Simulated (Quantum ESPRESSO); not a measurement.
GdO:

```
Gd O
1.0
     0.00000    2.70000    2.70000
     2.70000    0.00000    2.70000
     2.70000    2.70000    0.00000
Gd O
1 1
Direct
  0.00000 0.00000 0.00000
  0.75000 0.75000 0.75000
```

Base run:

| Property | Result |
| --- | --- |
| Program | Quantum ESPRESSO 7.5 |
| Functional | PBE |
| Potentials or basis | SSSP 1.3 efficiency PBE |
| Cutoff | 748 eV |
| Density cutoff | 5987 eV |
| k mesh | 9 × 9 × 9 |
| Occupations | fermi-dirac, width 0.05 eV |
| Spin | collinear spin, ferromagnetic start |
| Starting moments | [7.0, 0.0] μB |

Its results: band gap on the k mesh none (metal or under the smearing width); pressure -0.3 GPa; net moment 7.58 μB per cell; site moments Gd +6.84; O -0.00 μB.

Problem. The run is repeated on the same cell with these changes: potentials or basis from SSSP 1.3 efficiency PBE to JTH 2.0 PBE; cutoff from 748 eV to 707 eV; density cutoff from 5987 eV to 4245 eV; k mesh from 9 × 9 × 9 to 7 × 7 × 7. What comes out?

Solution. Band gap on the k mesh none (metal or under the smearing width); pressure 0.6 GPa; net moment 7.58 μB per cell; site moments Gd +6.72; O -0.00 μB.

Caveats: spin-orbit coupling is left out, which moves the levels of the heavy elements; a cell with one magnetic atom can't hold antiferromagnetic order, which such compounds often take; without U or exact exchange the f levels are misplaced, which can close gaps and shift moments and volumes; the Wannier minimisation didn't converge (some runs).

Not every run made on this cell is shown here.

Time and hardware: of two timed runs behind this (inputs of 2 atoms), the shorter took 44 s of wall time and the longer 6.1 min, on 1 to 2 threads or MPI ranks of AMD EPYC 9R45 (Zen 5) or Intel Xeon Platinum 8488C (Sapphire Rapids). Of these: PBE single point, 44 s on 2 MPI ranks. The hosts were shared with other jobs.
